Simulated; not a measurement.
# Sr: response to strain

Aim: deform Sr (zz strain of +1 %) and compute stress, forces and field gradients with LAPW, PAW and all-electron datasets made for the crystal.

Program: an electronic-structure code. Level of theory: DFT LDA, scalar-relativistic. These are calculated values, not measurements.

## (1) Starting point

It takes space group P6_3/mmc (No. 194, hexagonal). Conventional cell: a = 4.310 Å, b = 4.310 Å, c = 7.050 Å, α = 90.00°, β = 90.00°, γ = 120.00°. Sr (site symmetry -6m2) has 12 Sr at 4.31 Å as nearest neighbours.

As a file:

```cif
data_structure
_symmetry_space_group_name_H-M 'P 1'
_symmetry_Int_Tables_number 1
_cell_length_a 4.3100
_cell_length_b 4.3100
_cell_length_c 7.0500
_cell_angle_alpha 90.000
_cell_angle_beta 90.000
_cell_angle_gamma 120.000
_cell_volume 113.42
loop_
_atom_site_label
_atom_site_type_symbol
_atom_site_fract_x
_atom_site_fract_y
_atom_site_fract_z
_atom_site_occupancy
Sr1 Sr 0.33333 0.66667 0.25000 1
Sr2 Sr 0.66667 0.33333 0.75000 1
```

Atoms are numbered in the order of the input: Sr1, Sr2.

## (2) The deformed structure

Space group P6_3/mmc before, P6_3/mmc after.

## (3) Full-potential LAPW

Contents of input.yaml:

```yaml
crystal:
  lattice:
    - [4.3100002207, 0.0, 0.0]
    - [-2.1550001104, 3.7325696814, 0.0]
    - [0.0, 0.0, 7.1205]
  atoms:
    - { symbol: Sr, position: [0.3333333333, 0.6666666667, 0.25] }
    - { symbol: Sr, position: [0.6666666667, 0.3333333333, 0.75] }
kpoints:
  mp_grid: { grid: [10, 10, 5] }
  band_path:
    path:
      - [0.0, 0.0, 0.0]
      - [0.5, 0.0, 0.0]
      - [0.3333333333, 0.3333333333, 0.0]
      - [0.0, 0.0, 0.0]
      - [0.0, 0.0, 0.5]
      - [0.5, 0.0, 0.5]
      - [0.3333333333, 0.3333333333, 0.5]
      - [0.0, 0.0, 0.5]
      - [0.5, 0.0, 0.5]
    npoints: 5
scf:
  occupations: { method: fermi_dirac, width: 0.08 }
hamiltonian:
  xc: lda
  pseudopotentials: { kind: all_electron, lapw: { basis_error: 0.001 } }
output:
  forces: true
  stress: true
  eigenvalues: true
```

On the command line:

```bash
$ dft run input.yaml --threads 1 --pin off --max-ram 3072MiB --backend cpu --events-out ev --progress --plain --runs-dir out
```

The program printed, cut to the lines that bear on the results:

```text
LAPW: plane waves up to 4.270 Å⁻¹, error target 1.0e-3 eV per atom; small_component_spin mean_spin; Sr in spheres of 2.155 Å, 20 of its electrons in bands, Dirac shells []
[...]
Pseudopotentials: kind: all_electron
Pseudopotential: Sr, LAPW, valence charge 20, Koelling and Harmon's equation, gaussian nucleus
Functional definition: SPW92
[...]
Crystal: 2 atoms, lattice volume = 114.550 Å³
Basis set: ecut = 69.4525397313762 eV, 135 PW (Γ), exchange–correlation at level 2
Bands: 24, of which v1, the nominal top of the filled ones, is band 20 counted from 1 (19 counted from 0)
Symmetry: 24 space group operations
Space group: P63/mmc (ITA 194), of the structure as read, at distance tolerance 4.9e-5 Å
k-points: 42 of 500
[...]
SCF iter   1: F=—  HF=-172838.564499 eV  |F-HF|=—  |Δ(HF+E_count)|=         —  Δρ=2.48e-3  dr2=1.51e-2  ethr=3.78e-5  ⟨swp⟩=3.5  Hψ=6551  notcnv=0
[...]
SCF iter   8: F=-172838.572214 eV  HF=-172838.572214 eV  |F-HF|=8.09e-9  |Δ(HF+E_count)|=   1.45e-8  Δρ=3.28e-6  dr2=1.95e-8  ethr=2.81e-10  ⟨swp⟩=2.8  Hψ=3392  notcnv=0
[...]
NSCF: frozen V_eff on 41 k-points
SCF converged after 8 iterations
Free energy (F): -172838.572214 eV
[...]
E sigma→0 (E₀):  -172838.542764 eV
Entropy (-TS):   -0.058900 eV (-29.450 meV/atom)
Fermi energy:    5.453621 eV
[...]
--- Forces (eV/Å), atoms counted from 1 ---
  atom   1  Sr    -0.00000000     0.00000000    -0.00000000
  atom   2  Sr     0.00000000    -0.00000000     0.00000000
[...]
--- Stress (GPa, compression-positive) ---
       -1.595176      -0.000000      -0.000000
       -0.000000      -1.595176       0.000000
       -0.000000       0.000000      -1.701804
  P = ⅓ Tr σ = -1.6307 GPa (-16.307 kbar)
--- Band table (eV; the first three rows and the last of 42) ---
  k-point 0: bands = ["-118.3699", "-118.3699", "-118.3699", "-118.3699", "-118.3681", "-118.3681", "-118.3680", "-118.3680", "-118.3680", "-118.3680", "-31.1528", "-31.1418", "-13.2358", "-13.0911", "-13.0911", "-13.0685", "-13.0685", "-13.0675", "1.8440", "4.2556", "5.4830", "7.5749", [...]
[...]
```

Wall time 7.8 s (1 thread of Arm Neoverse V2, shared host); peak memory 0.25 GiB.

Result: pressure -1.63 GPa; no gap.

## (4) PAW on the default files

Contents of input.yaml:

```yaml
crystal:
  lattice:
    - [4.3100002207, 0.0, 0.0]
    - [-2.1550001104, 3.7325696814, 0.0]
    - [0.0, 0.0, 7.1205]
  atoms:
    - { symbol: Sr, position: [0.3333333333, 0.6666666667, 0.25] }
    - { symbol: Sr, position: [0.6666666667, 0.3333333333, 0.75] }
kpoints:
  mp_grid: { grid: [10, 10, 5] }
scf:
  occupations: { method: fermi_dirac, width: 0.08 }
hamiltonian:
  xc: lda
  pseudopotentials: { kind: paw }
output:
  forces: true
  stress: true
  eigenvalues: true
  efg: { contact_densities: true }
```

On the command line:

```bash
$ dft run input.yaml --threads 1 --pin off --max-ram 3072MiB --backend cpu --events-out ev --progress --plain --runs-dir out
```

The program printed, cut to the lines that bear on the results:

```text
Sr: output.efg is read without spin–orbit coupling, which moves field gradients at and beside such atoms by some per cent and up to a factor of two; PAW files take it under magnetization.noncollinear and magnetization.spin_orbit
[...]
Pseudopotentials: kind: paw
Pseudopotential: Sr, paw, valence charge 10, recommended cutoff 420 eV (normal)
Functional definition: SPW92
[...]
Crystal: 2 atoms, lattice volume = 114.550 Å³
Basis set: ecut = 420 eV, 2237 PW (Γ)
Bands: 14, of which v1, the nominal top of the filled ones, is band 10 counted from 1 (9 counted from 0)
Symmetry: 24 space group operations
Space group: P63/mmc (ITA 194), of the structure as read, at distance tolerance 4.9e-5 Å
k-points: 42 of 500
[...]
SCF iter   1: F=—  HF=-6888.551789 eV  |F-HF|=—  |Δ(HF+E_count)|=         —  Δρ=3.46e-3  dr2=7.43e-3  ethr=1.77e-3  ⟨swp⟩=9.4  Hψ=4563  notcnv=0
[...]
--- Forces (eV/Å), atoms counted from 1 ---
  atom   1  Sr     0.00000000    -0.00000000     0.00000000
  atom   2  Sr     0.00000000     0.00000000    -0.00000000
[...]
--- Stress (GPa, compression-positive) ---
       -1.595843      -0.000000      -0.000000
       -0.000000      -1.595843       0.000000
       -0.000000       0.000000      -1.702199
  P = ⅓ Tr σ = -1.6313 GPa (-16.313 kbar)
--- PAW observables at the nuclei: V_zz in 10²¹ V/m², potentials from the cell's mean, atoms counted from 1 ---
  atom   1  Sr V_zz =    -0.483831   η = 0.0000   by run symmetry: allowed
            electrostatic potential = -5503.508502 V   contact ρ = 399289.390704 e/Å³
  atom   2  Sr V_zz =    -0.483831   η = 0.0000   by run symmetry: allowed
            electrostatic potential = -5503.508502 V   contact ρ = 399289.390704 e/Å³
--- Band table (eV; the first three rows and the last of 42) ---
  k-point 0: bands = ["-32.0166", "-32.0055", "-14.0977", "-13.9531", "-13.9531", "-13.9305", "-13.9305", "-13.9296", "0.9830", "3.3949", "4.6219", "6.7146", "6.7853", "6.7853"]
[...]
```

It took 4.1 s on 1 thread of Arm Neoverse V2, shared host; peak memory 0.35 GiB.

Read from it: pressure -1.63 GPa; no gap; Vzz Sr1 -0.48 (η = 0.00) (10²¹ V/m²).

## (5) Datasets made for this crystal

Changes to input.yaml since step 4:

```diff
@@ -14,3 +14,3 @@
   xc: lda
-  pseudopotentials: { kind: paw }
+  pseudopotentials: { kind: all_electron, datasets: crystal }
 output:
```

On the command line:

```bash
$ dft run input.yaml --threads 1 --pin off --max-ram 3072MiB --backend cpu --events-out ev --progress --plain --runs-dir out
```

The program printed, cut to the lines that bear on the results:

```text
[...]
band count auto-derived: 15 (N_el = 20.0; filled up to band 10; 14 by the electrons, moments and atoms)
Sr: output.efg is read without spin–orbit coupling, which moves field gradients at and beside such atoms by some per cent and up to a factor of two; PAW files take it under magnetization.noncollinear and magnetization.spin_orbit
[...]
Pseudopotentials: kind: all_electron
Pseudopotential: Sr, paw, valence charge 10, recommended cutoff 200 eV (normal), Koelling and Harmon's equation, gaussian nucleus
Functional definition: SPW92
[...]
Crystal: 2 atoms, lattice volume = 114.550 Å³
Basis set: ecut = 200 eV, 713 PW (Γ)
Bands: 15, of which v1, the nominal top of the filled ones, is band 10 counted from 1 (9 counted from 0)
Symmetry: 24 space group operations
Space group: P63/mmc (ITA 194), of the structure as read, at distance tolerance 4.9e-5 Å
k-points: 42 of 500
[...]
       -0.000000      -1.596189       0.000000
       -0.000000       0.000000      -1.702847
  P = ⅓ Tr σ = -1.6317 GPa (-16.317 kbar)
--- PAW observables at the nuclei: V_zz in 10²¹ V/m², potentials from the cell's mean, atoms counted from 1 ---
  atom   1  Sr V_zz =    -0.484469   η = 0.0000   by run symmetry: allowed
            electrostatic potential = -5499.412091 V   contact ρ = 399351.631458 e/Å³
  atom   2  Sr V_zz =    -0.484469   η = 0.0000   by run symmetry: allowed
            electrostatic potential = -5499.412091 V   contact ρ = 399351.631458 e/Å³
--- Band table (eV; the first three rows and the last of 42) ---
  k-point 0: bands = ["-31.1528", "-31.1418", "-13.2358", "-13.0911", "-13.0911", "-13.0685", "-13.0685", "-13.0676", "1.8440", "4.2556", "5.4830", "7.5748", "7.6455", "7.6455", "8.0102"]
[...]
  guard bands above this table: 0 of the run's 15 bands, where the rule asks 2: the bands that hold charge and the lowest empty level above them stay in the table. A level can be missing at the table's top as with no guard band: raise scf.n_extra_bands
```

Wall time 6.2 s (1 thread of Arm Neoverse V2, shared host); peak memory 0.36 GiB.

In short: pressure -1.63 GPa; no gap; Vzz Sr1 -0.48 (η = 0.00) (10²¹ V/m²).

## (6) Stress and forces compared

Stress (GPa, compression positive):

```
          method     xx     yy     zz    yz    xz    xy
            LAPW  -1.60  -1.60  -1.70  0.00  0.00  0.00
             PAW  -1.60  -1.60  -1.70  0.00  0.00  0.00
crystal datasets  -1.60  -1.60  -1.70  0.00  0.00  0.00
```

```
          method  pressure (GPa)  Vzz Sr1 (10²¹ V/m²)  SCF cycles, all passes
            LAPW           -1.63                    –                       8
             PAW           -1.63                -0.48                       6
crystal datasets           -1.63                -0.48                       7
```

## (7) Results

```
                                 quantity                                              value
                                 pressure  LAPW -1.63, PAW -1.63, crystal datasets -1.63 GPa
largest shear or deviatoric stress (LAPW)                                           0.07 GPa
```

In words: The largest part of the stress beyond the pressure is 0.07 GPa in size, in the zz component; the atoms are carried along and not relaxed. No run of the undeformed cell stands beside it, so the pressure holds what the given cell had before the change. PAW: stress within 0.01 GPa of LAPW. Crystal datasets: stress within 0.01 GPa of LAPW.
